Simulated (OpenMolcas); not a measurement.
# Re²⁺ among point charges: CASSCF and CASPT2 levels and susceptibility, part 2 of 2

Aim: the splitting of the states of Re²⁺ in the field of 8 point charges, its lowest levels with spin-orbit coupling and its magnetic susceptibility.

OpenMolcas 26.06; ANO-RCC-VDZP, DKH2, active space 5 electrons in 5 orbitals (5d), orbitals: per spin and parity. Surroundings: 8 point charges of -0.96 e arranged as a cube (Oh), 1.8 Å from the ion. The steps go on from the part before.

## (7) CASPT2: IPEA 0.25, imaginary shift 0.1 (closed shells correlated: 5s 5p)

a.inp reads:

```
>>> COPY JOB001 $Project.JobIph
&CASPT2
Multistate=1 1
Frozen=14 16
IPEA=0.25
Imaginary=0.1
MaxIter=60
WThr=0.0 0.3 0.05
PrWF=0.5
NoMix
>>> COPY JOB002 $Project.JobIph
&CASPT2
Multistate=24 1 2 3 4 5 6 7 8 9 10 11 12 13 14 15 16 17 18 19 20 21 22
23 24
NoMult
Frozen=14 16
IPEA=0.25
Imaginary=0.1
MaxIter=60
WThr=0.0 0.3 0.05
PrWF=0.5
NoMix
>>> COPY JOB003 $Project.JobIph
&CASPT2
Multistate=75 1 2 3 4 5 6 7 8 9 10 11 12 13 14 15 16 17 18 19 20 21 22
23 24 25 26 27 28 29 30 31 32 33 34 35 36 37 38 39 40 41 42 43 44 45 46
47 48 49 50 51 52 53 54 55 56 57 58 59 60 61 62 63 64 65 66 67 68 69 70
71 72 73 74 75
NoMult
Frozen=14 16
IPEA=0.25
Imaginary=0.1
MaxIter=60
WThr=0.0 0.3 0.05
PrWF=0.5
NoMix
```

Standard output:

```text
Orbital specifications:
      -----------------------

      Symmetry species                           1   2
                                                ag  au
      Frozen orbitals                           14  16
      Inactive orbitals                          1   3
      Active orbitals                            5   0
      Secondary orbitals                        16  13
      Deleted orbitals                           0   0
      Number of basis functions                 36  32
Type of calculation                        SS-CASPT2
      Fock operator                              state-specific
      IPEA shift                                 0.25
      Real shift                                 0.00
      Imaginary shift                            0.10
      The input orbitals will be transformed to quasi-canonical
Reference energy:      -16680.3838342613
      E2 (Non-variational):      -0.2162138880
      Shift correction:          -0.0001168727
      E2 (Variational):          -0.2163307606
      Total energy:          -16680.6001650219
      Residual norm:              0.0000002059
      Reference weight:           0.95908
      Contributions to the CASPT2 correlation energy
      Active & Virtual Only:         -0.0356557051
      One Inactive Excited:          -0.1031565752
      Two Inactive Excited:          -0.0774016076
::    CASPT2 Root  1     Total energy: -16680.60016502
Orbital specifications:
      -----------------------

      Symmetry species                           1   2
                                                ag  au
      Frozen orbitals                           14  16
      Inactive orbitals                          1   3
      Active orbitals                            5   0
      Secondary orbitals                        16  13
      Deleted orbitals                           0   0
      Number of basis functions                 36  32
Type of calculation                        SS-CASPT2
      Fock operator                              state-specific
      IPEA shift                                 0.25
      Real shift                                 0.00
      Imaginary shift                            0.10
      The input orbitals will be transformed to quasi-canonical
Reference energy:      -16680.3418622444
      E2 (Non-variational):      -0.2261494933
      Shift correction:          -0.0002077823
      E2 (Variational):          -0.2263572756
      Total energy:          -16680.5682195201
      Residual norm:              0.0000005552
      Reference weight:           0.95303
      Contributions to the CASPT2 correlation energy
      Active & Virtual Only:         -0.0450235810
      One Inactive Excited:          -0.1000154435
      Two Inactive Excited:          -0.0811104689
Reference energy:      -16680.3418622444
      E2 (Non-variational):      -0.2261843407
      Shift correction:          -0.0002111576
      E2 (Variational):          -0.2263954983
      Total energy:          -16680.5682577427
      Residual norm:              0.0000005578
      Reference weight:           0.95295
      Contributions to the CASPT2 correlation energy
      Active & Virtual Only:         -0.0450582325
      One Inactive Excited:          -0.1000225799
      Two Inactive Excited:          -0.0811035284
::    CASPT2 Root  1     Total energy: -16680.56821952
::    CASPT2 Root  2     Total energy: -16680.56825774
::    CASPT2 Root  3     Total energy: -16680.56699615
::    CASPT2 Root  4     Total energy: -16680.54716624
::    CASPT2 Root  5     Total energy: -16680.54821702
::    CASPT2 Root  6     Total energy: -16680.54821825
::    CASPT2 Root  7     Total energy: -16680.51009175
::    CASPT2 Root  8     Total energy: -16680.51068267
::    CASPT2 Root  9     Total energy: -16680.51056463
::    CASPT2 Root 10     Total energy: -16680.50149776
::    CASPT2 Root 11     Total energy: -16680.50175880
::    CASPT2 Root 12     Total energy: -16680.50172524
::    CASPT2 Root 13     Total energy: -16680.49665180
::    CASPT2 Root 14     Total energy: -16680.49663714
::    CASPT2 Root 15     Total energy: -16680.46514889
::    CASPT2 Root 16     Total energy: -16680.46513773
::    CASPT2 Root 17     Total energy: -16680.46510857
::    CASPT2 Root 18     Total energy: -16680.46050590
::    CASPT2 Root 19     Total energy: -16680.42507114
::    CASPT2 Root 20     Total energy: -16680.42507916
::    CASPT2 Root 21     Total energy: -16680.42425345
::    CASPT2 Root 22     Total energy: -16680.40277985
::    CASPT2 Root 23     Total energy: -16680.40309144
::    CASPT2 Root 24     Total energy: -16680.40311111
Orbital specifications:
      -----------------------

      Symmetry species                           1   2
                                                ag  au
      Frozen orbitals                           14  16
      Inactive orbitals                          1   3
      Active orbitals                            5   0
      Secondary orbitals                        16  13
      Deleted orbitals                           0   0
      Number of basis functions                 36  32
Type of calculation                        SS-CASPT2
      Fock operator                              state-specific
      IPEA shift                                 0.25
      Real shift                                 0.00
      Imaginary shift                            0.10
      The input orbitals will be transformed to quasi-canonical
Reference energy:      -16680.3455497699
      E2 (Non-variational):      -0.2277001362
      Shift correction:          -0.0001710005
      E2 (Variational):          -0.2278711366
      Total energy:          -16680.5734209065
      Residual norm:              0.0000001534
      Reference weight:           0.95383
      Contributions to the CASPT2 correlation energy
      Active & Virtual Only:         -0.0472379577
      One Inactive Excited:          -0.0982833166
      Two Inactive Excited:          -0.0821788619
Reference energy:      -16680.3455497699
      E2 (Non-variational):      -0.2277121862
      Shift correction:          -0.0001714637
      E2 (Variational):          -0.2278836499
      Total energy:          -16680.5734334198
      Residual norm:              0.0000001539
      Reference weight:           0.95382
      Contributions to the CASPT2 correlation energy
      Active & Virtual Only:         -0.0472435337
      One Inactive Excited:          -0.0982869518
      Two Inactive Excited:          -0.0821817007
::    CASPT2 Root  1     Total energy: -16680.57342091
::    CASPT2 Root  2     Total energy: -16680.57343342
::    CASPT2 Root  3     Total energy: -16680.57353079
::    CASPT2 Root  4     Total energy: -16680.52034733
::    CASPT2 Root  5     Total energy: -16680.52043585
::    CASPT2 Root  6     Total energy: -16680.52036945
::    CASPT2 Root  7     Total energy: -16680.52214569
::    CASPT2 Root  8     Total energy: -16680.51508428
::    CASPT2 Root  9     Total energy: -16680.51508115
::    CASPT2 Root 10     Total energy: -16680.51467533
::    CASPT2 Root 11     Total energy: -16680.50806948
::    CASPT2 Root 12     Total energy: -16680.50839603
::    CASPT2 Root 13     Total energy: -16680.49573364
::    CASPT2 Root 14     Total energy: -16680.49545602
::    CASPT2 Root 15     Total energy: -16680.49545535
::    CASPT2 Root 16     Total energy: -16680.48435490
::    CASPT2 Root 17     Total energy: -16680.48435264
::    CASPT2 Root 18     Total energy: -16680.48418294
::    CASPT2 Root 19     Total energy: -16680.47524461
::    CASPT2 Root 20     Total energy: -16680.47348852
::    CASPT2 Root 21     Total energy: -16680.47345518
::    CASPT2 Root 22     Total energy: -16680.46502785
::    CASPT2 Root 23     Total energy: -16680.46524745
::    CASPT2 Root 24     Total energy: -16680.46476109
::    CASPT2 Root 25     Total energy: -16680.46721272
::    CASPT2 Root 26     Total energy: -16680.45022886
::    CASPT2 Root 27     Total energy: -16680.45022713
::    CASPT2 Root 28     Total energy: -16680.44618358
::    CASPT2 Root 29     Total energy: -16680.44526020
::    CASPT2 Root 30     Total energy: -16680.44529485
```

Time for this run: 12 s (1 thread, shared host).

SS-CASPT2: lowest energy less the reference's lowest, -0.2163 hartree; reference weights 0.939 to 0.959.

Spin-free states, with their symmetry labels:

```tsv
state	degeneracy	E (cm-1)	free-ion L (%)
6A1	1	0	S (100)
2T2	3	5861	I (30)
4T1	3	7098	G (58)
4T2	3	11478	G (47)
2A2	1	17123	I (54)
2T1	3	17510	I (58)
2T2	3	18703	I (48)
4E	2	19652	G (99)
4A1	1	19769	G (100)
2E	2	20177	I (34)
4T2	3	21619	D (54)
4E	2	22720	D (99)
2T1	3	22961	F (40)
2T2	3	25430	G (41)
2A1	1	27417	I (80)
2E	2	27806	I (47)
2A1	1	29180	G (73)
4T1	3	29636	F (43)
2T2	3	29663	I (48)
4A2	1	30652	F (100)
2E	2	32907	G (76)
2T1	3	33928	H (70)
2T2	3	34148	F (49)
2T1	3	34913	F (45)
```

With spin-orbit coupling:

| E (cm-1) | Degeneracy | Label | 2S+1 | g |
| --- | --- | --- | --- | --- |
| 0 | 4 | Γ8 | 6 |  |
| 240 | 2 | Γ7 | 6 | 3.12 3.12 3.12 |
| 4130 | 4 | Γ8 | 2 |  |
| 7330 | 2 | Γ7 | 2 | 2.51 2.51 2.51 |
| 8380 | 2 | Γ6 | 4 | 2.45 2.45 2.45 |
| 8780 | 4 | Γ8 | 4 |  |
| 12370 | 4 | Γ8 | 4 |  |
| 12670 | 2 | Γ7 | 4 | 1.54 1.54 1.54 |
| 13360 | 4 | Γ8 | 4 |  |
| 13420 | 2 | Γ6 | 4 | 2.19 2.19 2.19 |
| 13910 | 4 | Γ8 | 4 |  |
| 14710 | 2 | Γ7 | 4 | 1.50 1.50 1.50 |
| 17080 | 2 | Γ6 | 2 | 1.20 1.20 1.20 |
| 17610 | 4 | Γ8 | 2 |  |
| 18210 | 2 | Γ7 | 2 | 0.86 0.86 0.86 |
| 18940 | 2 | Γ7 | 2 | 0.29 0.29 0.29 |
| 19440 | 4 | Γ8 | 2 |  |
| 21390 | 4 | Γ8 | 2 |  |
| 21830 | 4 | Γ8 | 4 |  |
| 22210 | 2 | Γ6 | 4 | 1.79 1.79 1.79 |
| 22570 | 2 | Γ7 | 4 | 1.61 1.61 1.61 |
| 23260 | 2 | Γ6 | 4 | 2.30 2.30 2.30 |
| 23690 | 4 | Γ8 | 4 |  |
| 24270 | 4 | Γ8 | 4 |  |

Powder χT (cm³ K/mol): 1.98 at 2 K, 2.00 at 5 K, 2.04 at 10 K, 2.12 at 20 K, 2.37 at 50 K, 2.72 at 100 K, 2.95 at 150 K, 3.10 at 200 K, 3.20 at 250 K, 3.26 at 300 K.

A ligand-field fit to the states below 45000 cm-1 gives 10Dq = -14482 cm-1, B = 570 cm-1 and C = 2785 cm-1 (C/B = 4.89), with a deviation of 481 cm-1.

## (8) The methods side by side

A. CASSCF
B. SS-CASPT2, IPEA 0.25, imaginary shift 0.1 (closed shells correlated: 5s 5p)

```tsv
method	ground state	first gap with spin-orbit (cm-1)	χT at 300 K
A	6A1	97.2	3.84
B	6A1	239.6	3.26
```

## (9) Summary of results

This closing draws on all 2 parts.

| quantity | value |
| --- | --- |
| method | SS-CASPT2, IPEA 0.25, imaginary shift 0.1 (closed shells correlated: 5s 5p) |
| spin-free ground state | 6A1, 1-fold in its orbital part |
| lowest level | 4-fold Γ8 |
| next level | 239.6 cm⁻¹ |
| χT at 300 K | 3.26 cm³ K/mol |
| effective moment at 300 K | 5.11 μB |

Cost by method:

```tsv
method	time of its own steps	time with the reference
A. CASSCF	25 s	25 s
B. SS-CASPT2, IPEA 0.25, imaginary shift 0.1, +5s 5p	12 s	37 s
```

Times are of one thread on a shared host.

What this shows: The spin-free ground state (6A1) comes to 100 % from free-ion S terms and keeps the highest spin of the shell. χT at 300 K is 3.26, against 4.39 cm³ K/mol for the spin alone, so spin-orbit coupling lowers it. An active space of the d shell alone favours high spin; real ions in strong fields can be low spin. A ligand-field fit to the states below 45000 cm-1 gives 10Dq = -14482 cm-1, B = 570 cm-1 and C = 2785 cm-1 (C/B = 4.89), with a deviation of 481 cm-1. CASPT2 does not keep the components of a term degenerate, and the means are used. The field of point charges can differ much from that of real complexes. With metal d orbitals alone active, the gaps between spin states are rough; where two lie within a few thousand cm-1, their order is open. Point charges carry no covalency, so the field is a model and not that of real ligands.

Run times: of two timed runs behind this, the shorter took 12 s of wall time and the longer 25 s, on one thread (processor not recorded). Launch command: `OMP_NUM_THREADS=1 MOLCAS_MEM=1689 MOLCAS_PROJECT=a pymolcas a.inp > a.log`.
